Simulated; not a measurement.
# H8NO2ScSi2: single points with varied inputs, part 2 of 2

Gaussian basis; the settings change from run to run. The steps go on from the part before.

### 7 wB97X/pcseg-2

This run has multiplicity 3, coordinates scaled by 1.12.

Contents of in.yaml:

```yaml
crystal:
  periodic: [false, false, false]
  atoms:
    - {symbol: N, position_ang: [-1.921245, -2.334721, 0.266569]}
    - {symbol: Sc, position_ang: [-0.520493, -0.633857, 0.072708]}
    - {symbol: O, position_ang: [1.530739, -1.066955, -0.281720]}
    - {symbol: Si, position_ang: [3.312175, -1.314610, -0.574442]}
    - {symbol: O, position_ang: [-1.311788, 1.331317, 0.252322]}
    - {symbol: Si, position_ang: [-1.876058, 3.059599, 0.375354]}
    - {symbol: H, position_ang: [-3.036968, -2.265902, 0.456185]}
    - {symbol: H, position_ang: [-1.656685, -3.434980, 0.195556]}
    - {symbol: H, position_ang: [4.070636, 0.137033, -0.892937]}
    - {symbol: H, position_ang: [4.033881, -2.000157, 0.764430]}
    - {symbol: H, position_ang: [3.555646, -2.327190, -1.877811]}
    - {symbol: H, position_ang: [-3.106953, 3.196834, 1.493190]}
    - {symbol: H, position_ang: [-0.627633, 4.059641, 0.849670]}
    - {symbol: H, position_ang: [-2.445254, 3.593948, -1.099086]}
basis:
  gaussian: {orbitals: pcseg-2}
magnetization: {spin_polarized: true, initial_magnetization: 2}
hamiltonian: {xc: {name: wB97X}}
output: {forces: true}
```

The run is started by

```bash
$ dft run in.yaml --threads 2 --pin off --events-out ev --progress --plain --max-ram 32768MiB --backend cuda --devices 0, --max-vram 18GiB
```

Output:

```text
Functional definition: wB97X
  name "wB97X"
  cite "Chai & Head-Gordon, J. Chem. Phys. 128, 084106 (2008) doi:10.1063/1.2834918"
  cite "Becke, J. Chem. Phys. 107, 8554 (1997) doi:10.1063/1.475007"
  parameter omega = 0.3/bohr
  parameter cx = 0.157706
  parameter cx1 = 0.726479
  parameter cx2 = 1.04760
  parameter cx3 = -5.70635
  parameter cx4 = 13.2794
  parameter css1 = -4.33879
  parameter css2 = 18.2308
  parameter css3 = -31.7430
  parameter css4 = 17.2901
  parameter cos1 = 2.37031
  parameter cos2 = -11.3995
  parameter cos3 = 6.58405
  parameter cos4 = -3.78132
  # The coefficients of nought are those of the uniform gas.
  exchange = spin_sum(e_x_unif_sr(omega)*poly(b97_u_x, 1 - cx, cx1, cx2, cx3, cx4)) + cx*exact_x_sr(omega)
      + exact_x_lr(omega)
  correlation = spin_sum(e_c_pw_same_spin*poly(b97_u_same, 1, css1, css2, css3, css4))
      + integral(e_c_pw_opposite_spin*poly(b97_u_opposite, 1, cos1, cos2, cos3, cos4))
1855 factors; their error is unknown
412 factors; integrals over basis functions are off by at most 3.0e-5 eV
mean field evaluation 1: about -42147.0266 eV, gradient 7.1e1 eV
mean field evaluation 2: about -42107.3604 eV, gradient 1.2e2 eV
mean field evaluation 4: about -42170.2387 eV, gradient 1.0e1 eV
mean field evaluation 8: about -42171.0457 eV, gradient 5.3e-1 eV
mean field evaluation 16: about -42171.1203 eV, gradient 1.0e-2 eV
mean field evaluation 32: about -42171.1203 eV, gradient 7.6e-5 eV
mean field -42171.12031247 eV, -1549.7600868711 hartree, gradient 1.5e-5 eV, S^2 2.005030; 6 other end points of the search recorded, 0 dependent functions left out
the calculation of the forces begins
reference -42171.12025472 eV, -1549.7600847489 hartree; 41, 39 occupied and 285, 287 virtual orbitals, 1855 factors
Total energy: -42171.12025472 eV, -1549.7600847489 hartree
Atom 0 at    -1.921245    -2.334721     0.266569 Å, force    -3.034015    -3.678893     0.422492 eV/Å
Atom 1 at    -0.520493    -0.633857     0.072708 Å, force     2.389787     2.902908    -0.330313 eV/Å
Atom 2 at     1.530739    -1.066955    -0.281720 Å, force     2.261274    -0.462883    -0.361481 eV/Å
Atom 3 at     3.312175    -1.314610    -0.574442 Å, force    -2.257654     0.405074     0.376365 eV/Å
Atom 4 at    -1.311788     1.331317     0.252322 Å, force    -0.866626     2.163769     0.168443 eV/Å
Atom 5 at    -1.876058     3.059599     0.375354 Å, force     0.809544    -2.170737    -0.183153 eV/Å
Atom 6 at    -3.036968    -2.265902     0.456185 Å, force     3.416776    -0.389907    -0.584771 eV/Å
Atom 7 at    -1.656685    -3.434980     0.195556 Å, force    -0.984463     3.339520     0.245685 eV/Å
Atom 8 at     4.070636     0.137033    -0.892937 Å, force    -1.082158    -2.073087     0.453504 eV/Å
Atom 9 at     4.033881    -2.000157     0.764430 Å, force    -1.017275     0.947169    -1.887626 eV/Å
Atom 10 at     3.555646    -2.327190    -1.877811 Å, force    -0.347498     1.404147     1.834570 eV/Å
Atom 11 at    -3.106953     3.196834     1.493190 Å, force     1.710699    -0.205600    -1.568020 eV/Å
Atom 12 at    -0.627633     4.059641     0.849670 Å, force    -1.783333    -1.425801    -0.670825 eV/Å
Atom 13 at    -2.445254     3.593948    -1.099086 Å, force     0.784942    -0.755680     2.085130 eV/Å
Dipole moment:    -1.181300    -1.434644     0.163867 e Å
```

It took 41 s on 1 × H100 (card shared with other runs) with 2 threads of AMD EPYC 7R13, shared host; peak host memory 1.2 GiB.

Largest force 4.787 eV/Å, dipole 8.96 D, ⟨S²⟩ 2.005.

### 8 revPBE0/def2-TZVPD

Set apart from the defaults: relativity set to none.

Contents of in.yaml:

```yaml
crystal:
  periodic: [false, false, false]
  atoms:
    - {symbol: N, position_ang: [-1.715397, -2.084573, 0.238008]}
    - {symbol: Sc, position_ang: [-0.464726, -0.565944, 0.064918]}
    - {symbol: O, position_ang: [1.366731, -0.952638, -0.251536]}
    - {symbol: Si, position_ang: [2.957299, -1.173759, -0.512894]}
    - {symbol: O, position_ang: [-1.171239, 1.188676, 0.225287]}
    - {symbol: Si, position_ang: [-1.675052, 2.731785, 0.335138]}
    - {symbol: H, position_ang: [-2.711579, -2.023127, 0.407308]}
    - {symbol: H, position_ang: [-1.479183, -3.066947, 0.174603]}
    - {symbol: H, position_ang: [3.634496, 0.122351, -0.797265]}
    - {symbol: H, position_ang: [3.601679, -1.785854, 0.682527]}
    - {symbol: H, position_ang: [3.174684, -2.077848, -1.676617]}
    - {symbol: H, position_ang: [-2.774065, 2.854316, 1.333205]}
    - {symbol: H, position_ang: [-0.560387, 3.624680, 0.758634]}
    - {symbol: H, position_ang: [-2.183262, 3.208882, -0.981327]}
basis:
  gaussian: {orbitals: def2-TZVPD}
hamiltonian: {xc: {name: revPBE0}, pseudopotentials: {relativity: none}}
output: {forces: true}
```

The command is unchanged.

Output:

```text
Functional definition: revPBE0
  name "revPBE0"
  cite "Zhang & Yang, Phys. Rev. Lett. 80, 890 (1998) doi:10.1103/PhysRevLett.80.890"
  cite "Adamo & Barone, J. Chem. Phys. 110, 6158 (1999) doi:10.1063/1.478522"
  cite "Perdew, Burke & Ernzerhof, Phys. Rev. Lett. 77, 3865 (1996) doi:10.1103/PhysRevLett.77.3865"
  parameter a = 0.25
  parameter kappa = 1.245
  parameter beta = 0.06672455060314922
  exchange = (1 - a)*pbe_x(kappa = kappa, mu = beta*pi^2/3) + a*exact_x
  correlation = pbe_c(beta = beta)
2107 factors; their error is unknown
mean field evaluation 1: about -42151.1952 eV, gradient 1.1e2 eV
mean field evaluation 2: about -42051.0371 eV, gradient 2.6e2 eV
mean field evaluation 4: about -42170.3879 eV, gradient 1.2e1 eV
mean field evaluation 8: about -42170.7052 eV, gradient 3.0e-1 eV
mean field evaluation 16: about -42170.7716 eV, gradient 8.5e-4 eV
mean field -42170.77156651 eV, -1549.7472706935 hartree, gradient 5.8e-5 eV, S^2 0.000000; 0 other end points of the search recorded, 0 dependent functions left out
the calculation of the forces begins
reference -42170.77163819 eV, -1549.7472733278 hartree; 40, 40 occupied and 283, 283 virtual orbitals, 2107 factors
Total energy: -42170.77163819 eV, -1549.7472733278 hartree
Atom 0 at    -1.715397    -2.084573     0.238008 Å, force    -0.083964    -0.105600     0.012368 eV/Å
Atom 1 at    -0.464726    -0.565944     0.064918 Å, force    -0.003080    -0.003124    -0.000048 eV/Å
Atom 2 at     1.366731    -0.952638    -0.251536 Å, force     0.061431    -0.016347    -0.008166 eV/Å
Atom 3 at     2.957299    -1.173759    -0.512894 Å, force     0.097505    -0.014936    -0.022025 eV/Å
Atom 4 at    -1.171239     1.188676     0.225287 Å, force    -0.026051     0.058411     0.002962 eV/Å
Atom 5 at    -1.675052     2.731785     0.335138 Å, force    -0.034684     0.094074     0.014372 eV/Å
Atom 6 at    -2.711579    -2.023127     0.407308 Å, force    -0.035119    -0.017838     0.005406 eV/Å
Atom 7 at    -1.479183    -3.066947     0.174603 Å, force    -0.011307    -0.035272     0.000723 eV/Å
Atom 8 at     3.634496     0.122351    -0.797265 Å, force     0.020755     0.022954    -0.004848 eV/Å
Atom 9 at     3.601679    -1.785854     0.682527 Å, force     0.019829    -0.011929     0.024005 eV/Å
Atom 10 at     3.174684    -2.077848    -1.676617 Å, force     0.010485    -0.019892    -0.024224 eV/Å
Atom 11 at    -2.774065     2.854316     1.333205 Å, force    -0.024657     0.008392     0.019385 eV/Å
Atom 12 at    -0.560387     3.624680     0.758634 Å, force     0.019716     0.024941     0.007310 eV/Å
Atom 13 at    -2.183262     3.208882    -0.981327 Å, force    -0.010861     0.016166    -0.027221 eV/Å
Dipole moment:    -0.208012    -0.253028     0.029268 e Å
```

It took 7.5 s on 1 × H100 (card shared with other runs) with 2 threads of AMD EPYC 7R13, shared host; peak host memory 0.92 GiB.

Largest force 0.135 eV/Å, dipole 1.58 D.

### 9 SPW92/6-31G

Set apart from the defaults: high accuracy.

in.yaml, as its differences from that of step 8:

```diff
@@ -18,4 +18,5 @@
 basis:
-  gaussian: {orbitals: def2-TZVPD}
-hamiltonian: {xc: {name: revPBE0}, pseudopotentials: {relativity: none}}
+  gaussian: {orbitals: 6-31G}
+hamiltonian: {xc: {name: SPW92}}
+accuracy: high
 output: {forces: true}
```

The run is started by

```bash
$ dft run in.yaml --threads 2 --pin off --events-out ev --progress --plain --max-ram 32768MiB --backend cpu
```

Output:

```text
Functional definition: SPW92
  name "SPW92"
  cite "Dirac, Proc. Camb. Phil. Soc. 26, 376 (1930) doi:10.1017/S0305004100016108"
  cite "Slater, Phys. Rev. 81, 385 (1951) doi:10.1103/PhysRev.81.385"
  cite "Perdew & Wang, Phys. Rev. B 45, 13244 (1992) doi:10.1103/PhysRevB.45.13244"
  exchange = slater_x
  correlation = pw_c
2491 factors; integrals over basis functions are off by at most 1.9e-8 eV
mean field evaluation 1: about -41986.5677 eV, gradient 1.1e2 eV
mean field evaluation 2: about -41567.3295 eV, gradient 4.4e2 eV
mean field evaluation 4: about -42006.7789 eV, gradient 3.6e1 eV
mean field evaluation 8: about -42010.6934 eV, gradient 7.9e-1 eV
mean field evaluation 16: about -42010.6813 eV, gradient 1.6e-4 eV
mean field -42010.68129330 eV, -1543.8640616661 hartree, gradient 2.2e-8 eV, S^2 0.000000; 0 other end points of the search recorded, 0 dependent functions left out
the calculation of the forces begins
reference -42010.68130105 eV, -1543.8640619511 hartree; 40, 40 occupied and 58, 58 virtual orbitals, 2491 factors
Total energy: -42010.68130105 eV, -1543.8640619511 hartree
Atom 0 at    -1.715397    -2.084573     0.238008 Å, force     0.622890     0.752244    -0.085644 eV/Å
Atom 1 at    -0.464726    -0.565944     0.064918 Å, force     0.075061     0.092047    -0.009848 eV/Å
Atom 2 at     1.366731    -0.952638    -0.251536 Å, force    -3.342932     0.486020     0.559924 eV/Å
Atom 3 at     2.957299    -1.173759    -0.512894 Å, force     1.998906    -0.282921    -0.331368 eV/Å
Atom 4 at    -1.171239     1.188676     0.225287 Å, force     1.080534    -3.240062    -0.246134 eV/Å
Atom 5 at    -1.675052     2.731785     0.335138 Å, force    -0.636660     1.939700     0.137885 eV/Å
Atom 6 at    -2.711579    -2.023127     0.407308 Å, force    -0.737389     0.270901     0.130254 eV/Å
Atom 7 at    -1.479183    -3.066947     0.174603 Å, force     0.393924    -0.683789    -0.083149 eV/Å
Atom 8 at     3.634496     0.122351    -0.797265 Å, force     0.328407     0.454109    -0.115697 eV/Å
Atom 9 at     3.601679    -1.785854     0.682527 Å, force     0.310489    -0.227095     0.416736 eV/Å
Atom 10 at     3.174684    -2.077848    -1.676617 Å, force     0.156214    -0.332850    -0.432416 eV/Å
Atom 11 at    -2.774065     2.854316     1.333205 Å, force    -0.417607     0.120599     0.366091 eV/Å
Atom 12 at    -0.560387     3.624680     0.758634 Å, force     0.374231     0.402864     0.159796 eV/Å
Atom 13 at    -2.183262     3.208882    -0.981327 Å, force    -0.206068     0.248233    -0.466430 eV/Å
Dipole moment:    -0.167533    -0.204217     0.022447 e Å
```

It took 7.5 s on 2 threads of AMD EPYC 7R13, shared host; peak memory 0.36 GiB.

Largest force 3.424 eV/Å, dipole 1.27 D.

### 10 PBE0-DH/def2-mTZVP

Set apart from the defaults: the search for lower states set to full.

in.yaml, as its differences from that of step 9:

```diff
@@ -18,5 +18,5 @@
 basis:
-  gaussian: {orbitals: 6-31G}
-hamiltonian: {xc: {name: SPW92}}
-accuracy: high
+  gaussian: {orbitals: def2-mTZVP}
+hamiltonian: {xc: {name: PBE0-DH}}
+scf: {lower_state_search: full}
 output: {forces: true}
```

Launched as before.

Output:

```text
Functional definition: PBE0-DH
  name "PBE0-DH"
  cite "Brémond & Adamo, J. Chem. Phys. 135, 024106 (2011) doi:10.1063/1.3604569"
  cite "Perdew, Burke & Ernzerhof, Phys. Rev. Lett. 77, 3865 (1996) doi:10.1103/PhysRevLett.77.3865"
  parameter a = 1/2
  parameter c = 1/8
  exchange = (1 - a)*pbe_x + a*exact_x
  correlation = (1 - c)*pbe_c + c*(mp2_os + mp2_ss)
1675 factors; integrals over basis functions are off by at most 1.2e-3 eV
mean field evaluation 1: about -42138.1215 eV, gradient 9.2e1 eV
mean field evaluation 2: about -42138.1686 eV, gradient 9.2e1 eV
mean field evaluation 4: about -42152.4989 eV, gradient 1.6e1 eV
mean field evaluation 8: about -42153.0373 eV, gradient 7.7e-1 eV
mean field evaluation 16: about -42153.0386 eV, gradient 5.4e-4 eV
mean field evaluation 32: about -42152.9780 eV, gradient 5.0e-1 eV
mean field evaluation 64: about -42153.0386 eV, gradient 1.5e-4 eV
mean field -42153.03856837 eV, -1549.0955950320 hartree, gradient 7.4e-6 eV, S^2 0.000000; 3 other end points of the search recorded, 0 dependent functions left out
18 core orbitals not correlated: weight in the atoms' cores, before any rotation towards them, 1.000 or more for the frozen orbitals, at most 0.000 for the correlated occupied ones
reference -42153.03859901 eV, -1549.0955961577 hartree; 22, 22 occupied and 128, 128 virtual orbitals, 1675 factors
second order -34.20488700 eV of doubles, -0.00000000 eV of singles
the calculation of the forces begins
Total energy: -42157.31420988 eV, -1549.2527219592 hartree
Atom 0 at    -1.715397    -2.084573     0.238008 Å, force    -0.055008    -0.069762     0.008564 eV/Å
Atom 1 at    -0.464726    -0.565944     0.064918 Å, force    -0.027218    -0.032771     0.003114 eV/Å
Atom 2 at     1.366731    -0.952638    -0.251536 Å, force     0.092319    -0.021861    -0.013607 eV/Å
Atom 3 at     2.957299    -1.173759    -0.512894 Å, force     0.062704    -0.014097    -0.013679 eV/Å
Atom 4 at    -1.171239     1.188676     0.225287 Å, force    -0.039226     0.087501     0.007400 eV/Å
Atom 5 at    -1.675052     2.731785     0.335138 Å, force    -0.023325     0.061547     0.005794 eV/Å
Atom 6 at    -2.711579    -2.023127     0.407308 Å, force     0.041817    -0.019135    -0.007681 eV/Å
Atom 7 at    -1.479183    -3.066947     0.174603 Å, force    -0.025901     0.041375     0.005093 eV/Å
Atom 8 at     3.634496     0.122351    -0.797265 Å, force    -0.024408    -0.078329     0.015852 eV/Å
Atom 9 at     3.601679    -1.785854     0.682527 Å, force    -0.020528     0.035806    -0.073060 eV/Å
Atom 10 at     3.174684    -2.077848    -1.676617 Å, force     0.002989     0.051142     0.066171 eV/Å
Atom 11 at    -2.774065     2.854316     1.333205 Å, force     0.059701     0.006859    -0.058244 eV/Å
Atom 12 at    -0.560387     3.624680     0.758634 Å, force    -0.069940    -0.037321    -0.024824 eV/Å
Atom 13 at    -2.183262     3.208882    -0.981327 Å, force     0.026023    -0.010956     0.079107 eV/Å
Dipole moment:    -0.213602    -0.259497     0.030829 e Å
```

It took 25 s on 2 threads of AMD EPYC 7R13, shared host; peak memory 0.67 GiB.

Largest force 0.096 eV/Å, dipole 1.62 D.

### 11 The runs in one table

| level | charge | multiplicity | geometry | functions | energy (eV) | time |
| --- | --- | --- | --- | --- | --- | --- |
| wPBEh/cc-pVTZ | 0 | 3 | relaxed | 338 | -42159.438 | 24 s |
| RPBE/def2-TZVP | 0 | 1 | relaxed | 260 | -42175.877 | 31 s |
| PBE0-DH/aug-pcseg-2 | 0 | 1 | relaxed | 503 | -42160.000 | 24 s |
| PBE/def2-SVPD | 0 | 1 | relaxed | 212 | -42144.351 | 5 s |
| wB97M-V/aug-cc-pVDZ | 0 | 1 | relaxed | 254 | -42172.425 | 43 s |
| wB97X/pcseg-2 | 0 | 3 | scaled | 326 | -42171.120 | 41 s |
| revPBE0/def2-TZVPD | 0 | 1 | relaxed | 323 | -42170.772 | 7.5 s |
| SPW92/6-31G | 0 | 1 | relaxed | 98 | -42010.681 | 7.5 s |
| PBE0-DH/def2-mTZVP | 0 | 1 | relaxed | 168 | -42157.314 | 25 s |

### 12 Summary of results

The summary covers parts 1 to 2.

| quantity | value |
| --- | --- |
| runs | 9 |
| quickest | PBE/def2-SVPD, 5 s |
| slowest | wB97M-V/aug-cc-pVDZ, 43 s |
| spread of total energies, same state and geometry | 165.2 eV |
| dipole, same state and geometry | 1.27 to 1.73 D |

In words: wB97M-V/aug-cc-pVDZ took 9 times as long as PBE/def2-SVPD. The jobs differ in tasks and options as well as level. Total energies at one charge and spin differ by 165 eV between levels, so only differences within one level mean anything. At the PBE0-D4/def2-TZVP geometry and in the same state, runs without warnings or point charges leave forces up to 3.42 eV/Å (SPW92/6-31G). At that geometry and state the dipole changes by 36 % between the lowest and highest value.
